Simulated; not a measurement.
# CH₄FO₂Si radical: single points with varied inputs, part 2 of 2

Gaussian basis; the settings change from run to run. Earlier steps stand in the parts before.

## (7) B2PLYP/6-31G

Options: multiplicity 4, atoms shaken by 0.03 Å.

The input, in.yaml:

```yaml
crystal:
  periodic: [false, false, false]
  atoms:
    - {symbol: C, position_ang: [0.380728, 1.049294, 0.766701]}
    - {symbol: O, position_ang: [-0.059638, -0.268404, 0.682781]}
    - {symbol: Si, position_ang: [-0.385206, -1.054089, -0.684823]}
    - {symbol: O, position_ang: [-1.551761, -2.187237, -0.362554]}
    - {symbol: F, position_ang: [-0.712039, -0.066379, -1.798058]}
    - {symbol: H, position_ang: [1.503802, 1.105663, 0.827001]}
    - {symbol: H, position_ang: [0.085605, 1.681566, -0.035527]}
    - {symbol: H, position_ang: [0.051632, 1.486946, 1.758943]}
    - {symbol: H, position_ang: [0.766676, -1.931175, -1.197713]}
basis:
  gaussian: {orbitals: 6-31G}
magnetization: {spin_polarized: true, initial_magnetization: 3}
hamiltonian: {xc: {name: B2PLYP}}
output: {forces: true}
```

Started as:

```bash
> dft run in.yaml --threads 4 --pin off --events-out ev --progress --plain --max-ram 10444MiB
```

The log of the run, cut to the lines that bear on the results:

```text
Functional definition: B2PLYP
  name "B2PLYP"
  cite "Grimme, J. Chem. Phys. 124, 034108 (2006) doi:10.1063/1.2148954"
  cite "Becke, Phys. Rev. A 38, 3098 (1988) doi:10.1103/PhysRevA.38.3098"
  cite "Lee, Yang & Parr, Phys. Rev. B 37, 785 (1988) doi:10.1103/PhysRevB.37.785"
[...]
622 factors; integrals over basis functions are off by at most 1.9e-4 eV
[...]
mean field -15761.37708089 eV, -579.2199242777 hartree, gradient 9.5e-6 eV, S^2 3.766196; 7 other end points of the search recorded, 0 dependent functions left out
9 core orbitals not correlated: weight in the atoms' cores, before any rotation towards them, 1.000 or more for the frozen orbitals, at most 0.000 for the correlated occupied ones
reference -15761.37722469 eV, -579.2199295622 hartree; 17, 14 occupied and 31, 34 virtual orbitals, 622 factors
second order -15.84980207 eV of doubles, -0.00000000 eV of singles
[...]
Total energy: -15765.65667125 eV, -579.3771963225 hartree
Atom 0 at     0.380728     1.049294     0.766701 Å, force     1.149808     4.272141     2.609011 eV/Å
Atom 1 at    -0.059638    -0.268404     0.682781 Å, force     1.454245     1.616883     7.615542 eV/Å
Atom 2 at    -0.385206    -1.054089    -0.684823 Å, force     2.378974    -5.235013    -1.596351 eV/Å
Atom 3 at    -1.551761    -2.187237    -0.362554 Å, force    -2.630688    -3.060401     0.341891 eV/Å
Atom 4 at    -0.712039    -0.066379    -1.798058 Å, force    -2.093991     4.718303    -6.653440 eV/Å
Atom 5 at     1.503802     1.105663     0.827001 Å, force    -0.400982    -0.592805    -0.048799 eV/Å
Atom 6 at     0.085605     1.681566    -0.035527 Å, force    -0.327322     0.261874    -1.012511 eV/Å
Atom 7 at     0.051632     1.486946     1.758943 Å, force     0.240264    -0.801533    -0.773629 eV/Å
Atom 8 at     0.766676    -1.931175    -1.197713 Å, force     0.229692    -1.179449    -0.481716 eV/Å
Dipole moment:     0.574400     0.562274     0.373334 e Å
```

Wall time 3.6 s (4 threads of Intel Xeon Platinum 8488C, shared host).

Largest force 8.421 eV/Å, dipole 4.26 D, ⟨S²⟩ 3.766.

## (8) r2SCANh/ANO-RCC-VTZP

Set apart from the defaults: charge +1, multiplicity 1, unrestricted orbitals, D4 dispersion, the search for lower states set to off.

The input, in.yaml:

```yaml
crystal:
  periodic: [false, false, false]
  atoms:
    - {symbol: C, position_ang: [0.418964, 1.093272, 0.792361]}
    - {symbol: O, position_ang: [-0.054789, -0.234659, 0.679876]}
    - {symbol: Si, position_ang: [-0.355596, -1.073515, -0.662734]}
    - {symbol: O, position_ang: [-1.550998, -2.171059, -0.364489]}
    - {symbol: F, position_ang: [-0.735211, -0.047559, -1.816654]}
    - {symbol: H, position_ang: [1.512063, 1.103083, 0.814295]}
    - {symbol: H, position_ang: [0.071686, 1.716450, -0.035456]}
    - {symbol: H, position_ang: [0.044514, 1.507346, 1.729065]}
    - {symbol: H, position_ang: [0.737868, -1.939659, -1.153365]}
basis:
  gaussian: {orbitals: ANO-RCC-VTZP}
total_charge: 1
magnetization: {spin_polarized: true, initial_magnetization: 0}
hamiltonian: {xc: {name: r2SCANh}, dispersion: d4}
scf: {lower_state_search: off}
output: {forces: true}
```

The command is unchanged.

The log of the run, cut to the lines that bear on the results:

```text
Functional definition: r2SCANh
  name "r2SCANh"
  cite "Bursch, Neugebauer, Ehlert & Grimme, J. Chem. Phys. 156, 134105 (2022) doi:10.1063/5.0086040"
  cite "Furness, Kaplan, Ning, Perdew & Sun, J. Phys. Chem. Lett. 11, 8208 (2020) doi:10.1021/acs.jpclett.0c02405"
  cite "Furness, Kaplan, Ning, Perdew & Sun, J. Phys. Chem. Lett. 11, 9248 (2020) doi:10.1021/acs.jpclett.0c03077"
  parent r2scan
[...]
1429 factors; their error is unknown
[...]
mean field -15802.52100219 eV, -580.7319354971 hartree, gradient 2.8e-6 eV, S^2 1.002970; 0 other end points of the search recorded, 0 dependent functions left out
[...]
reference -15802.52101979 eV, -580.7319361438 hartree; 24, 24 occupied and 186, 186 virtual orbitals, 1429 factors
Total energy: -15802.55685500 eV, -580.7332530635 hartree
Relativity: scalar
Atom 0 at     0.418964     1.093272     0.792361 Å, force    -1.840128     0.135568    -0.487743 eV/Å
Atom 1 at    -0.054789    -0.234659     0.679876 Å, force     1.664469     1.939815     2.036248 eV/Å
Atom 2 at    -0.355596    -1.073515    -0.662734 Å, force    -1.954815    -1.057527    -3.536736 eV/Å
Atom 3 at    -1.550998    -2.171059    -0.364489 Å, force     0.082214     0.121385     0.216968 eV/Å
Atom 4 at    -0.735211    -0.047559    -1.816654 Å, force     0.351558    -0.298821     0.856270 eV/Å
Atom 5 at     1.512063     1.103083     0.814295 Å, force     0.561094    -0.260121     0.241934 eV/Å
Atom 6 at     0.071686     1.716450    -0.035456 Å, force     0.226616    -0.264963    -0.234253 eV/Å
Atom 7 at     0.044514     1.507346     1.729065 Å, force     0.334317    -0.266996     0.475364 eV/Å
Atom 8 at     0.737868    -1.939659    -1.153365 Å, force     0.574676    -0.048339     0.431948 eV/Å
Dipole moment:     0.787088     0.612804     0.568324 e Å
Checks for a lower state left out: stability, starts, cluster_reference, orbital_swaps, neighbouring_geometries, increment
```

Wall time 12 s (4 threads of Intel Xeon Platinum 8488C, shared host); peak memory 0.87 GiB.

Largest force 4.177 eV/Å, ⟨S²⟩ 1.003. The spin excess of 1.00 shows a contaminated determinant.

## (9) r2SCANh/cc-pVTZ-DK

Options: restricted open-shell orbitals, coordinates scaled by 0.92, D3(BJ) dispersion, the search for lower states set to light.

The input, in.yaml:

```yaml
crystal:
  periodic: [false, false, false]
  atoms:
    - {symbol: C, position_ang: [0.385447, 1.005811, 0.728972]}
    - {symbol: O, position_ang: [-0.050405, -0.215886, 0.625486]}
    - {symbol: Si, position_ang: [-0.327148, -0.987634, -0.609715]}
    - {symbol: O, position_ang: [-1.426918, -1.997374, -0.335329]}
    - {symbol: F, position_ang: [-0.676394, -0.043754, -1.671322]}
    - {symbol: H, position_ang: [1.391098, 1.014837, 0.749151]}
    - {symbol: H, position_ang: [0.065951, 1.579134, -0.032620]}
    - {symbol: H, position_ang: [0.040953, 1.386758, 1.590740]}
    - {symbol: H, position_ang: [0.678838, -1.784486, -1.061096]}
basis:
  gaussian: {orbitals: cc-pVTZ-DK}
magnetization: {spin_polarized: false, initial_magnetization: 1}
hamiltonian: {xc: {name: r2SCANh}, dispersion: d3bj}
scf: {lower_state_search: light}
output: {forces: true}
```

Launched as before.

The log of the run, cut to the lines that bear on the results:

```text
Warning: the engine holds no damping parameters fitted to this dispersion correction and functional, so the run takes those fitted to r2scanh beside the three-body term, which d3bj leaves out (hamiltonian.dispersion, under Limitations)
Functional definition: r2SCANh
  name "r2SCANh"
  cite "Bursch, Neugebauer, Ehlert & Grimme, J. Chem. Phys. 156, 134105 (2022) doi:10.1063/5.0086040"
  cite "Furness, Kaplan, Ning, Perdew & Sun, J. Phys. Chem. Lett. 11, 8208 (2020) doi:10.1021/acs.jpclett.0c02405"
  cite "Furness, Kaplan, Ning, Perdew & Sun, J. Phys. Chem. Lett. 11, 9248 (2020) doi:10.1021/acs.jpclett.0c03077"
  parent r2scan
[...]
1154 factors; their error is unknown
[...]
mean field -15810.66855089 eV, -581.0313523890 hartree, gradient 1.1e-5 eV, S^2 0.750000; 4 other end points of the search recorded, 0 dependent functions left out
[...]
reference -15810.66856151 eV, -581.0313527794 hartree; 25, 24 occupied and 185, 186 virtual orbitals, 1154 factors
Total energy: -15810.71407665 eV, -581.0330254300 hartree
Relativity: scalar
Atom 0 at     0.385447     1.005811     0.728972 Å, force     0.496993     1.346756     0.535627 eV/Å
Atom 1 at    -0.050405    -0.215886     0.625486 Å, force    -0.393456    -1.492802     5.036587 eV/Å
Atom 2 at    -0.327148    -0.987634    -0.609715 Å, force     2.041787    -2.670572    -0.912673 eV/Å
Atom 3 at    -1.426918    -1.997374    -0.335329 Å, force    -4.432851    -4.441551     1.065764 eV/Å
Atom 4 at    -0.676394    -0.043754    -1.671322 Å, force    -1.556077     4.614882    -5.265219 eV/Å
Atom 5 at     1.391098     1.014837     0.749151 Å, force     3.785452     0.339969     0.118542 eV/Å
Atom 6 at     0.065951     1.579134    -0.032620 Å, force    -1.078009     2.362796    -2.751727 eV/Å
Atom 7 at     0.040953     1.386758     1.590740 Å, force    -1.100766     1.820370     3.206706 eV/Å
Atom 8 at     0.678838    -1.784486    -1.061096 Å, force     2.236927    -1.879847    -1.033607 eV/Å
Dipole moment:     0.312414     0.356011     0.091679 e Å
```

Run time: 15 s. Hardware: 4 threads of Intel Xeon Platinum 8488C, shared host; peak memory 0.97 GiB.

Largest force 7.172 eV/Å, dipole 2.32 D.

## (10) r2SCAN0/6-31G*

The input, in.yaml:

```yaml
crystal:
  periodic: [false, false, false]
  atoms:
    - {symbol: C, position_ang: [0.418964, 1.093272, 0.792361]}
    - {symbol: O, position_ang: [-0.054789, -0.234659, 0.679876]}
    - {symbol: Si, position_ang: [-0.355596, -1.073515, -0.662734]}
    - {symbol: O, position_ang: [-1.550998, -2.171059, -0.364489]}
    - {symbol: F, position_ang: [-0.735211, -0.047559, -1.816654]}
    - {symbol: H, position_ang: [1.512063, 1.103083, 0.814295]}
    - {symbol: H, position_ang: [0.071686, 1.716450, -0.035456]}
    - {symbol: H, position_ang: [0.044514, 1.507346, 1.729065]}
    - {symbol: H, position_ang: [0.737868, -1.939659, -1.153365]}
basis:
  gaussian: {orbitals: "6-31G*"}
magnetization: {spin_polarized: true, initial_magnetization: 1}
hamiltonian: {xc: {name: r2SCAN0}}
output: {forces: true}
```

Same command.

The log of the run, cut to the lines that bear on the results:

```text
Functional definition: r2SCAN0
  name "r2SCAN0"
  cite "Bursch, Neugebauer, Ehlert & Grimme, J. Chem. Phys. 156, 134105 (2022) doi:10.1063/5.0086040"
  cite "Furness, Kaplan, Ning, Perdew & Sun, J. Phys. Chem. Lett. 11, 8208 (2020) doi:10.1021/acs.jpclett.0c02405"
  cite "Furness, Kaplan, Ning, Perdew & Sun, J. Phys. Chem. Lett. 11, 9248 (2020) doi:10.1021/acs.jpclett.0c03077"
  parent r2scan
[...]
814 factors; integrals over basis functions are off by at most 9.1e-4 eV
[...]
mean field -15785.88166246 eV, -580.1204510407 hartree, gradient 8.8e-6 eV, S^2 0.753878; 2 other end points of the search recorded, 0 dependent functions left out
[...]
reference -15785.88167095 eV, -580.1204513525 hartree; 25, 24 occupied and 62, 63 virtual orbitals, 814 factors
Total energy: -15785.88167095 eV, -580.1204513525 hartree
Atom 0 at     0.418964     1.093272     0.792361 Å, force     0.004718     0.074285    -0.028191 eV/Å
Atom 1 at    -0.054789    -0.234659     0.679876 Å, force     0.036905     0.135441     0.232144 eV/Å
Atom 2 at    -0.355596    -1.073515    -0.662734 Å, force     0.347209    -0.079913    -0.242097 eV/Å
Atom 3 at    -1.550998    -2.171059    -0.364489 Å, force    -0.212917    -0.154939     0.060524 eV/Å
Atom 4 at    -0.735211    -0.047559    -1.816654 Å, force    -0.054321     0.109310    -0.049064 eV/Å
Atom 5 at     1.512063     1.103083     0.814295 Å, force    -0.072930    -0.030074    -0.007308 eV/Å
Atom 6 at     0.071686     1.716450    -0.035456 Å, force     0.008824    -0.059525     0.037180 eV/Å
Atom 7 at     0.044514     1.507346     1.729065 Å, force     0.019517    -0.051585    -0.064690 eV/Å
Atom 8 at     0.737868    -1.939659    -1.153365 Å, force    -0.077005     0.057000     0.061503 eV/Å
Dipole moment:     0.372985     0.367372     0.086664 e Å
```

Run time: 4.2 s. Hardware: 4 threads of Intel Xeon Platinum 8488C, shared host; peak memory 0.3 GiB.

Largest force 0.431 eV/Å, dipole 2.55 D, ⟨S²⟩ 0.754.

## (11) The runs in one table

```
               level  charge  multiplicity  geometry  functions  energy (eV)   time
 r2SCAN0/def2-mTZVPP       0             2    shaken        138   -15784.090  8.5 s
     BLYP/def2-TZVPP       0             2   relaxed        222   -15795.049  7.5 s
 LC-wPBE/aug-cc-pVDZ       0             4   relaxed        155   -15777.299  9.5 s
   r2SCANh/6-31++G**       0             4   relaxed        123   -15779.423   30 s
r2SCANh/x2c-TZVPPall       1             1   relaxed        222   -15800.639   11 s
        B2PLYP/6-31G       0             4    shaken         57   -15765.657  3.6 s
r2SCANh/ANO-RCC-VTZP       1             1   relaxed        210   -15802.557   12 s
  r2SCANh/cc-pVTZ-DK       0             2    scaled        210   -15810.714   15 s
      r2SCAN0/6-31G*       0             2   relaxed         87   -15785.882  4.2 s
```

## (12) Outcome

The summary covers parts 1 to 2.

| quantity | value |
| --- | --- |
| runs | 9 |
| quickest | B2PLYP/6-31G, 3.6 s |
| slowest | r2SCANh/6-31++G**, 30 s |
| spread of total energies, same state and geometry | 9.2 eV |

**Reading.** Run time spans a factor of 8, from B2PLYP/6-31G to r2SCANh/6-31++G**. The jobs differ in tasks and options as well as level. At the PBE0-D4/def2-TZVP geometry and in the same state, the sound runs without point charges leave forces up to 0.43 eV/Å (r2SCAN0/6-31G*), against 14.7 eV/Å where the atoms were moved.
